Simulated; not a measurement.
**MoP4: one candidate structure**

Where does MoP4 go from the start given, structure reported for this formula (C2/c, No. 15)?

Computed with an electronic-structure code (DFT PBE, scalar-relativistic, plane waves, PAW, unless a step's input says otherwise).

## 1. Starting point

It takes space group C2/c (No. 15, monoclinic). Conventional cell: a = 5.313 Å, b = 11.139 Å, c = 5.820 Å, α = 90.00°, β = 110.64°, γ = 90.00°. Around Mo (site symmetry 2) lie 6 P at 2.36 to 2.42 Å. P (site symmetry 1) is surrounded by 2 P at 2.25 to 2.30 Å and 2 Mo at 2.36 to 2.42 Å. P (site symmetry 1) has 3 P at 2.23 to 2.30 Å and 1 Mo at 2.39 Å as nearest neighbours.

As a file:

```cif
data_structure
_symmetry_space_group_name_H-M 'C2/c'
_symmetry_Int_Tables_number 15
_cell_length_a 5.3130
_cell_length_b 11.1390
_cell_length_c 5.8200
_cell_angle_alpha 90.000
_cell_angle_beta 110.640
_cell_angle_gamma 90.000
_cell_volume 322.33
loop_
_atom_site_label
_atom_site_type_symbol
_atom_site_symmetry_multiplicity
_atom_site_Wyckoff_symbol
_atom_site_fract_x
_atom_site_fract_y
_atom_site_fract_z
_atom_site_occupancy
Mo1 Mo 4 e 0.50000 0.56241 0.25000 1
P1 P 8 f 0.77377 0.58859 0.67797 1
P2 P 8 f 0.77388 0.72115 0.18996 1
```

## 2. Quick check of gap, pressure and forces

File input.yaml:

```yaml
crystal:
  lattice:
    - [2.6565, -5.5695, 0.0]
    - [2.6565, 5.5695, 0.0]
    - [-2.05152, 0.0, 5.44644]
  atoms:
    - { symbol: Mo, position: [0.93759, 0.06241, 0.25] }
    - { symbol: Mo, position: [0.06241, 0.93759, 0.75] }
    - { symbol: P, position: [0.18518, 0.36236, 0.67797] }
    - { symbol: P, position: [0.63764, 0.81482, 0.82203] }
    - { symbol: P, position: [0.81482, 0.63764, 0.32203] }
    - { symbol: P, position: [0.36236, 0.18518, 0.17797] }
    - { symbol: P, position: [0.05273, 0.49503, 0.18996] }
    - { symbol: P, position: [0.50497, 0.94727, 0.31004] }
    - { symbol: P, position: [0.94727, 0.50497, 0.81004] }
    - { symbol: P, position: [0.49503, 0.05273, 0.68996] }
basis:
  ecutwfc: 420
kpoints:
  mp_grid: { grid: [4, 4, 4] }
hamiltonian:
  xc: pbe
scf:
  occupations: { method: gaussian, width: 0.1 }
  lower_state_search: "off"
output:
  forces: true
  stress: true
  eigenvalues: true
```

Launch:

```sh
$ dft run input.yaml --threads 1 --pin off --max-ram 2560MiB --backend cpu --events-out ev --progress --plain --runs-dir out
```

Log:

```text
Warning: RAYON_NUM_THREADS=1 ignored (pool sized by the plan → 1); use --threads N
Engine: dft, x86_64-unknown-linux-gnu
Pseudopotentials: kind: paw
Pseudopotential: Mo, paw, valence charge 14, recommended cutoff 420 eV (normal), Mo.paw
Pseudopotential: P, paw, valence charge 5, recommended cutoff 420 eV (normal), P.paw
Functional definition: PBE
  parameter kappa = 0.804
  parameter beta = 0.06672455060314922
  exchange = pbe_x(kappa = kappa, mu = beta*pi^2/3)
  correlation = pbe_c(beta = beta)
Crystal: 10 atoms, lattice volume = 161.164 Å³
Basis set: ecut = 420 eV, 3149 PW (Γ), exchange–correlation on 90×90×80 points (8 copies of the dense FFT grid, shifted against one another)
Bands: 44, of which v1, the nominal top of the filled ones, is band 34 counted from 1 (33 counted from 0)
Symmetry: 4 space group operations
Space group: C2/c (ITA 15), of the structure as read, at distance tolerance 5.4e-5 Å
k-points: 24 of 64
Non-local potential: Mo, projectors of the file, l = 0: 3, l = 1: 2, l = 2: 2, l = 3: 1
Non-local potential: P, projectors of the file, l = 0: 2, l = 1: 2, l = 2: 2
PAW form: soft (Blöchl's): semilocal exchange-correlation on the pseudo side does not see the compensation charge
PAW one-centre angular grid: Mo, 590 points (default); XC on 64 Gauss nodes
PAW one-centre angular grid: P, 110 points (default); XC on 64 Gauss nodes
Initial density: superposition of atomic densities (neutral atoms: chi_scale 0, normalization atom), corrected by the library's trained network
Initial wavefunctions: pseudopotential atomic-orbital guess
Functional: x = pbe(κ = 0.804, μ = 0.2195149727645171), c = pbe(β = 0.06672455060314922)
SCF iter   1: F=—  HF=-15960.815481 eV  |F-HF|=—  |Δ(HF+E_count)|=         —  Δρ=6.64e-3  dr2=6.46e-2  ethr=1.77e-3  ⟨swp⟩=8.3  Hψ=5333  notcnv=0
preconditioner: auto → Kerker (q_TF=auto, 2.363 Å⁻¹)  [metal: Δε(μ)=0.080 eV  Ē_g=8.216 eV  σ=0.100 eV  W_gap=0.43  n_scr=36 (ndim 8)  ℏωp=21.1 eV  f_vac=0.000  D(μ)=0.68/eV (n_scr^D=0)]
SCF iter   2: F=—  HF=-15960.810765 eV  |F-HF|=—  |Δ(HF+E_count)|=   4.72e-3  Δρ=3.33e-3  dr2=1.30e-2  ethr=9.50e-5  ⟨swp⟩=2.1  Hψ=1558  notcnv=0  defer=2
SCF iter   3: F=—  HF=-15960.809821 eV  |F-HF|=—  |Δ(HF+E_count)|=   9.44e-4  Δρ=6.32e-4  dr2=6.07e-4  ethr=1.91e-5  ⟨swp⟩=2.8  Hψ=1734  notcnv=0  defer=2
SCF iter   4: F=—  HF=-15960.809856 eV  |F-HF|=—  |Δ(HF+E_count)|=   3.46e-5  Δρ=1.33e-4  dr2=5.13e-5  ethr=8.92e-7  ⟨swp⟩=2.8  Hψ=1633  notcnv=0  defer=2
SCF iter   5: F=—  HF=-15960.809842 eV  |F-HF|=—  |Δ(HF+E_count)|=   1.38e-5  Δρ=3.88e-5  dr2=6.13e-6  ethr=7.54e-8  ⟨swp⟩=2.3  Hψ=1634  notcnv=0  defer=2
SCF iter   6: F=—  HF=-15960.809842 eV  |F-HF|=—  |Δ(HF+E_count)|=   3.51e-7  Δρ=1.14e-5  dr2=4.07e-7  ethr=9.01e-9  ⟨swp⟩=2.0  Hψ=1416  notcnv=0  defer=2
SCF iter   7: F=-15960.809842 eV  HF=-15960.809842 eV  |F-HF|=2.70e-9  |Δ(HF+E_count)|=   6.44e-8  Δρ=2.48e-6  dr2=1.45e-8  ethr=1.47e-10  ⟨swp⟩=11.5  Hψ=5350  notcnv=0
SCF 1 converged in 7 iterations: F = -15960.809842 eV  dr2 = 1.45e-8
SCF converged after 7 iterations
Free energy (F): -15960.809842 eV
Harris-Foulkes:  -15960.809842 eV  (|F-HF|=2.70e-9)
Internal energy: -15960.806065 eV  (E = F + TS)
E sigma→0 (E₀):  -15960.807954 eV
Entropy (-TS):   -0.003777 eV (-0.378 meV/atom)
Fermi energy:    11.824296 eV
--- Per-component energies (eV) ---
  E_band       = -180.175860
  E_kinetic    = 1463.310185
  E_local      = -3296.454860  (includes V_loc(G=0)·N_el)
  E_nonlocal   = 554.198052
  E_hartree    = 1201.215657
  E_xc         = -866.511134
  E_vxc        = -954.680538  (∫ρ·V_xc dr)
  E_paw        = -10957.813459  (= ΣΔE_a)
  E_vpaw       = -348.980942  (= ΣTr[D̂ρ^β])
  E_aug_tail   = 0.000109  (compensation charges beyond the density's cutoff)
  E_ewald      = -4058.750616
  E_smearing   = -0.003777  (= −TS)
  E_closure    = -0.000000  (closes the sum)
  Σ components = -15960.809842   (vs F -15960.809842, Δ=0.00e0)
--- Forces (eV/Å), atoms counted from 1 ---
  atom   1  Mo    -0.00000000    -0.75844092    -0.00000000
  atom   2  Mo     0.00000000     0.75844092     0.00000000
  atom   3  P      0.76517123     0.99654459     0.73000083
  atom   4  P     -0.76517123     0.99654459    -0.73000083
  atom   5  P     -0.76517123    -0.99654459    -0.73000083
  atom   6  P      0.76517123    -0.99654459     0.73000083
  atom   7  P      0.69243622     0.86479412    -0.09498732
  atom   8  P     -0.69243622     0.86479412     0.09498732
  atom   9  P     -0.69243622    -0.86479412     0.09498732
  atom  10  P      0.69243622    -0.86479412    -0.09498732
  max |Σ_I F_I| component: 3.33e-16 eV/Å
--- Stress (GPa, compression-positive) ---
        3.235587       0.000000      -0.102279
        0.000000       2.921686       0.000000
       -0.102280       0.000000       4.777547
  P = ⅓ Tr σ = 3.6449 GPa (36.449 kbar)
--- Band table (eV; the first three rows and the last of 24) ---
  k-point 0: bands = ["-49.0023", "-48.9856", "-23.4090", "-23.2270", "-23.2098", "-23.1872", "-23.1122", "-23.0906", "-3.9056", "-1.4067", "-0.1191", "0.0362", "0.9324", "1.3906", "2.4498", "4.2924", "4.7119", "5.2354", "5.2503", "5.6615", "6.1845", "6.8423", "6.9681", "7.3116", "7.5266", "7.9823", "8.2111", "8.2555", "8.4386", "9.2794", "10.9485", "11.3095", "11.3317", "11.6759", "12.2862", "12.2874", "13.2147", "14.0474", "14.1011", "14.3866", "14.5272", "15.1875", "15.4741", "15.5885"]
  k-point 1: bands = ["-48.9998", "-48.9881", "-23.3887", "-23.2727", "-23.1866", "-23.1835", "-23.1102", "-23.0946", "-3.6520", "-1.9803", "-0.0831", "0.0227", "1.0251", "1.3340", "2.9232", "3.9417", "4.7649", "5.1832", "5.2950", "6.0551", "6.4758", "6.6485", "6.9283", "7.4324", "7.5849", "7.6769", "7.8280", "8.4075", "9.3540", "9.3810", "10.0557", "10.2991", "11.4492", "12.1004", "12.5347", "12.5788", "13.3084", "13.8761", "14.1139", "14.1598", "14.4772", "14.7309", "15.4777", "15.5253"]
  k-point 2: bands = ["-48.9940", "-48.9940", "-23.3363", "-23.3363", "-23.1786", "-23.1786", "-23.1034", "-23.1034", "-2.9426", "-2.9426", "-0.0085", "-0.0085", "1.1531", "1.1531", "3.6367", "3.6367", "4.7782", "4.7782", "5.6773", "5.6773", "6.8382", "6.8382", "7.3419", "7.3419", "7.7785", "7.7785", "8.1010", "8.1010", "9.3564", "9.3564", "9.4794", "9.4794", "11.7263", "11.7263", "13.0903", "13.0903", "13.5596", "13.5596", "13.9917", "13.9917", "14.5259", "14.5259", "15.1707", "15.1708"]
  k-point 23: bands = ["-48.9940", "-48.9940", "-23.3366", "-23.3366", "-23.1786", "-23.1786", "-23.1035", "-23.1035", "-2.6809", "-2.6809", "-0.4334", "-0.4334", "0.9807", "0.9807", "3.2807", "3.2807", "4.9435", "4.9435", "6.3173", "6.3173", "7.0007", "7.0007", "7.1277", "7.1277", "8.4383", "8.4383", "9.0078", "9.0078", "9.2807", "9.2807", "9.5346", "9.5346", "10.1865", "10.1865", "13.1294", "13.1294", "13.4382", "13.4382", "13.5544", "13.5544", "14.4953", "14.4953", "14.9218", "14.9218"]
```

It took 5.3 s on 1 thread of Intel Xeon 6975P-C (Granite Rapids), shared host; peak memory 0.52 GiB.

From the probe: pressure 3.6 GPa, largest force 1.45 eV/Å, gap on this mesh none (metal). Stress or forces are large, so a loose relaxation on a coarse mesh comes first.

(Continued in part 2 of 3.)
